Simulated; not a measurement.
# CHClGa (quartet): one geometry, many settings at a displaced geometry (v1)

Aim: run CHClGa (quartet) at one geometry under a spread of methods and options, and see what each costs and gives.

Method: the settings change from run to run; program: unnamed code, Gaussian basis.

23 further runs of the same task are left out: 13 that didn't finish, 10 set aside as unsound or not needed.

**1. The geometry**

The geometry is a PBE0/def2-TZVP stationary point (not a proven minimum) with its atoms shifted at random (size 0.040 Å). No spin-orbit coupling is included. The filled d shell of Ga may be among the frozen orbitals whatever the setting's name suggests; the logs give the count.

4 atoms, charge 0, spin multiplicity 4.

Atoms are counted from 1 here; the program's logs count them from 0.

Bond lengths: C1–Ga2 1.935 Å, C1–H4 1.100 Å, Ga2–Cl3 2.198 Å. Angles: Ga2–C1–H4 149.2°, C1–Ga2–Cl3 120.5°.

Coordinates:

```
atom    x (Å)    y (Å)    z (Å)
  C1  -0.0132  -0.9361   1.9098
 Ga2  -0.0140   0.3517   0.4660
 Cl3   0.0340  -0.3181  -1.6271
  H4  -0.0688  -1.9832   2.2427
```

**2. CCSD on UHF/cc-pVDZ**

in.yaml

```yaml
crystal:
  periodic: [false, false, false]
  atoms:
    - {symbol: C, position_ang: [-0.013171, -0.936053, 1.909761]}
    - {symbol: Ga, position_ang: [-0.014004, 0.351654, 0.465952]}
    - {symbol: Cl, position_ang: [0.033960, -0.318078, -1.627102]}
    - {symbol: H, position_ang: [-0.068817, -1.983187, 2.242699]}
basis:
  gaussian: {orbitals: cc-pVDZ}
magnetization: {spin_polarized: true, initial_magnetization: 3}
correlation: {method: ccsd, electrons: outside_noble_gas, diis_vectors: 2}
```

Launch:

```bash
$ dft run in.yaml --threads 1 --pin off --events-out ev --progress --plain --max-ram 2393MiB
```

Output (excerpt; [...] marks lines left out):

```text
Functional definition: HF
  name "HF"
  cite "Fock, Z. Phys. 61, 126 (1930) doi:10.1007/BF01340294"
  parent pbe
[...]
695 factors; integrals over basis functions are off by at most 6.8e-4 eV
[...]
mean field -65882.21483600 eV, -2421.1267386541 hartree, gradient 1.5e-6 eV, S^2 3.775653; 0 other end points of the search recorded, 0 dependent functions left out
20 core orbitals not correlated: weight in the atoms' cores, before any rotation towards them, 0.989 or more for the frozen orbitals, at most 0.013 for the correlated occupied ones
reference -65882.21483600 eV, -2421.1267386541 hartree; 9, 6 occupied and 35, 38 virtual orbitals, 695 factors
second order -6.93861133 eV of doubles, -0.00000000 eV of singles
cycle   1  -7.60547706 eV  change   -6.7e-1 eV  update   6.8e-2
[...]
cycle  13  -7.87645806 eV  change    8.9e-6 eV  update   1.3e-5
Total energy: -65890.09129406 eV, -2421.4161931488 hartree
```

Wall time 3.2 s (1 thread of Arm Neoverse V2, shared host).

From the report: ⟨S²⟩ of the determinant 3.776 (pure quartet: 3.75); correlation -7.8765 eV; T1 0.017; largest double amplitude 0.03.

**3. HF/6-31G**

Edit in.yaml of step 2 so:

```diff
@@ -8,4 +8,5 @@
 basis:
-  gaussian: {orbitals: cc-pVDZ}
-magnetization: {spin_polarized: true, initial_magnetization: 3}
-correlation: {method: ccsd, electrons: outside_noble_gas, diis_vectors: 2}
+  gaussian: {orbitals: 6-31G}
+magnetization: {spin_polarized: false, initial_magnetization: 3}
+hamiltonian: {xc: hf}
+output: {forces: true, orbitals: {seedname: orbitals}}
```

Launched as before.

Output (excerpt; [...] marks lines left out):

```text
Functional definition: HF
  name "HF"
  cite "Fock, Z. Phys. 61, 126 (1930) doi:10.1007/BF01340294"
  parent pbe
[...]
553 factors; integrals over basis functions are off by at most 2.8e-4 eV
[...]
mean field -65872.66262112 eV, -2420.7757012319 hartree, gradient 4.6e-5 eV, S^2 3.750000; 0 other end points of the search recorded, 0 dependent functions left out
[...]
reference -65872.66262112 eV, -2420.7757012319 hartree; 29, 26 occupied and 24, 27 virtual orbitals, 553 factors
Total energy: -65872.66262112 eV, -2420.7757012319 hartree
Atom 0 at    -0.013171    -0.936053     1.909761 Å, force    -0.112590    -0.994264     0.375820 eV/Å
Atom 1 at    -0.014004     0.351654     0.465952 Å, force     0.018685     0.516341     0.738385 eV/Å
Atom 2 at     0.033960    -0.318078    -1.627102 Å, force     0.006752    -0.350283    -0.809799 eV/Å
Atom 3 at    -0.068817    -1.983187     2.242699 Å, force     0.087153     0.828205    -0.304406 eV/Å
Dipole moment:    -0.032065     0.149518     0.650277 e Å
```

It took 1.1 s on 1 thread of Arm Neoverse V2, shared host.

**4. MP2 on ROHF/cc-pVDZ**

Edit in.yaml of step 3 so:

```diff
@@ -8,5 +8,7 @@
 basis:
-  gaussian: {orbitals: 6-31G}
+  gaussian: {orbitals: cc-pVDZ}
 magnetization: {spin_polarized: false, initial_magnetization: 3}
-hamiltonian: {xc: hf}
-output: {forces: true, orbitals: {seedname: orbitals}}
+correlation: {method: mp2, electrons: outside_noble_gas}
+accuracy: high
+scf: {lower_state_search: off}
+output: {forces: true}
```

Launched as before.

Output (excerpt; [...] marks lines left out):

```text
Functional definition: HF
  name "HF"
  cite "Fock, Z. Phys. 61, 126 (1930) doi:10.1007/BF01340294"
  parent pbe
[...]
1359 factors; integrals over basis functions are off by at most 4.4e-9 eV
[...]
mean field -65881.98799725 eV, -2421.1184024836 hartree, gradient 2.5e-8 eV, S^2 3.750000; 0 other end points of the search recorded, 0 dependent functions left out
20 core orbitals not correlated: weight in the atoms' cores, before any rotation towards them, 0.989 or more for the frozen orbitals, at most 0.013 for the correlated occupied ones
reference -65881.98799725 eV, -2421.1184024836 hartree; 9, 6 occupied and 35, 38 virtual orbitals, 1359 factors
second order -7.04267554 eV of doubles, -0.12006548 eV of singles
[...]
Total energy: -65889.15073827 eV, -2421.3816283609 hartree
Atom 0 at    -0.013171    -0.936053     1.909761 Å, force    -0.087655    -0.462194     0.286618 eV/Å
Atom 1 at    -0.014004     0.351654     0.465952 Å, force     0.046411     0.421774    -0.342901 eV/Å
Atom 2 at     0.033960    -0.318078    -1.627102 Å, force    -0.014064    -0.041267     0.038846 eV/Å
Atom 3 at    -0.068817    -1.983187     2.242699 Å, force     0.055308     0.081687     0.017437 eV/Å
Dipole moment:    -0.023880     0.043373     0.418409 e Å
Checks for a lower state left out: starts, cluster_reference, orbital_swaps, neighbouring_geometries, increment
```

Run time: 7.5 s. Hardware: 1 thread of Arm Neoverse V2, shared host.

**5. MP2 on UHF/6-31G**

in.yaml

```yaml
crystal:
  periodic: [false, false, false]
  atoms:
    - {symbol: C, position_ang: [-0.013171, -0.936053, 1.909761]}
    - {symbol: Ga, position_ang: [-0.014004, 0.351654, 0.465952]}
    - {symbol: Cl, position_ang: [0.033960, -0.318078, -1.627102]}
    - {symbol: H, position_ang: [-0.068817, -1.983187, 2.242699]}
basis:
  gaussian: {orbitals: 6-31G}
magnetization: {spin_polarized: true, initial_magnetization: 3}
correlation: {method: mp2, electrons: all}
accuracy: high
```

Launched as before.

Output:

```text
Functional definition: HF
  name "HF"
  cite "Fock, Z. Phys. 61, 126 (1930) doi:10.1007/BF01340294"
  parent pbe
  exchange = exact_x
  correlation = 0
1012 factors; integrals over basis functions are off by at most 8.1e-9 eV
mean field evaluation 1: about -65871.2922 eV, gradient 1.1e1 eV
mean field evaluation 2: about -65871.3460 eV, gradient 1.1e1 eV
mean field evaluation 4: about -65872.7397 eV, gradient 2.4e0 eV
mean field evaluation 8: about -65872.8498 eV, gradient 1.7e-1 eV
mean field evaluation 16: about -65872.8506 eV, gradient 5.3e-7 eV
mean field -65872.85059950 eV, -2420.7826093097 hartree, gradient 2.6e-8 eV, S^2 3.775313; 0 other end points of the search recorded, 0 dependent functions left out
reference -65872.85059950 eV, -2420.7826093097 hartree; 29, 26 occupied and 24, 27 virtual orbitals, 1012 factors
second order -9.13094540 eV of doubles, -0.00000000 eV of singles
Total energy: -65881.98154489 eV, -2421.1181653639 hartree
```

Wall time 1.5 s (1 thread of Arm Neoverse V2, shared host).

From the report: ⟨S²⟩ of the determinant 3.775 (pure quartet: 3.75).

**6. NEVPT2(3,4)/6-31G**

Edit in.yaml of step 5 so:

```diff
@@ -9,4 +9,4 @@
   gaussian: {orbitals: 6-31G}
-magnetization: {spin_polarized: true, initial_magnetization: 3}
-correlation: {method: mp2, electrons: all}
-accuracy: high
+magnetization: {spin_polarized: false, initial_magnetization: 3}
+correlation: {method: sc_nevpt2, electrons: outside_noble_gas, active_space: {window: {electrons: 3, orbitals: 4}}}
+scf: {lower_state_search: full}
```

Same command.

Output (excerpt; [...] marks lines left out):

```text
Functional definition: HF
  name "HF"
  cite "Fock, Z. Phys. 61, 126 (1930) doi:10.1007/BF01340294"
  parent pbe
[...]
553 factors; integrals over basis functions are off by at most 2.8e-4 eV
[...]
mean field -65872.66262112 eV, -2420.7757012319 hartree, gradient 2.1e-6 eV, S^2 3.750000; 6 other end points of the search recorded, 0 dependent functions left out
reference -65872.66262112 eV, -2420.7757012319 hartree; 29, 26 occupied and 24, 27 virtual orbitals, 553 factors
state -65872.66262112 eV, -2420.7757012319 hartree
state -65872.66262112 eV, -2420.7757012319 hartree; corrected -65875.82885484 eV, -2420.8920581748 hartree
WARN: 1 active orbitals are nearly empty or full. The corrections depend on them more than the energy does, and are more stable in an active space without them
Total energy: -65875.82885484 eV, -2420.8920581748 hartree
```

Wall time 3.9 s (1 thread of Arm Neoverse V2, shared host).

From the report: 4 determinants; active occupations 1.00, 1.00, 1.00, 0.00. The report marks this result as in doubt.

**7. All runs side by side**

Where basis and cores are those of an earlier UCCSDT(Q)/cc-pVDZ run (-65890.3286 eV), and the state is the same kind, the miss against it is given. † marks a result that the program doubts.

```
              level         correlated  functions  energy (eV)  from UCCSDT(Q) (meV)   time
CCSD on UHF/cc-pVDZ  outside noble gas         64  -65890.0913                 237.4  3.2 s
           HF/6-31G                            53  -65872.6626                        1.1 s
MP2 on ROHF/cc-pVDZ  outside noble gas         64  -65889.1507                1177.9  7.5 s
   MP2 on UHF/6-31G                all         53  -65881.9815                        1.5 s
NEVPT2(3,4)/6-31G †  outside noble gas         53  -65875.8289                        3.9 s
```

**8. Summary of results**

| quantity | value |
| --- | --- |
| runs | 5 |
| quickest | HF/6-31G, 1.1 s |
| slowest | MP2 on ROHF/cc-pVDZ, 7.5 s |

Total energies in different bases, with other cores or another treatment of relativity can't be set against each other. MP2 on ROHF/cc-pVDZ took 7 times as long as HF/6-31G; the jobs differ in more than the method. Among the correlated runs with a miss given, it spans +237 to +1178 meV.
